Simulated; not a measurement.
# GaAs: the cost of one run

Computed with an electronic-structure code (DFT PBE, scalar-relativistic, plane waves, PAW, unless a step's input says otherwise).

### 1 Starting point

Symmetry: R3m, No. 160, trigonal system. The conventional cell has a = 4.104 Å, b = 4.104 Å, c = 11.025 Å, α = 90.00°, β = 90.00°, γ = 120.00°. Sb (site symmetry 3m) is surrounded by 3 As at 2.75 Å. As (site symmetry 3m) has 3 Sb at 2.75 Å as nearest neighbours.

Structure file:

```
Sb As
1.0
     2.05182    1.18462    3.67501
    -2.05182    1.18462    3.67501
     0.00000   -2.36924    3.67501
Sb As
1 1
Direct
  0.23039 0.23039 0.23039
  0.76961 0.76961 0.76961
```

It goes back to an entry of the Materials Project.

This cell was relaxed beforehand with the same method: volume 26.80 Å³/atom, gap on the mesh none (metal).

### 2 Sb → Ga: the starting cell

The start of GaAs: fractional positions of relaxed SbAs, cell scaled by 0.956, a guess from tabulated radii.

### 3 Quick check of gap, pressure and forces (GaAs)

Contents of input.yaml:

```yaml
crystal:
  lattice:
    - [1.9607100055, 1.1320164495, 3.5118193841]
    - [-1.9607100055, 1.1320164495, 3.5118193841]
    - [0.0, -2.2640328989, 3.5118193841]
  atoms:
    - { symbol: Ga, position: [0.2303854115, 0.2303854115, 0.2303854115] }
    - { symbol: As, position: [0.7696125885, 0.7696125885, 0.7696125885] }
basis:
  ecutwfc: 420
kpoints:
  mp_grid: { grid: [6, 6, 6] }
hamiltonian:
  xc: pbe
scf:
  occupations: { method: gaussian, width: 0.1 }
output:
  forces: true
  stress: true
  eigenvalues: true
```

What time and memory should one allow on 1 thread of an Arm CPU, shared host?

About 2.8 s, with a peak of 0.32 GiB.
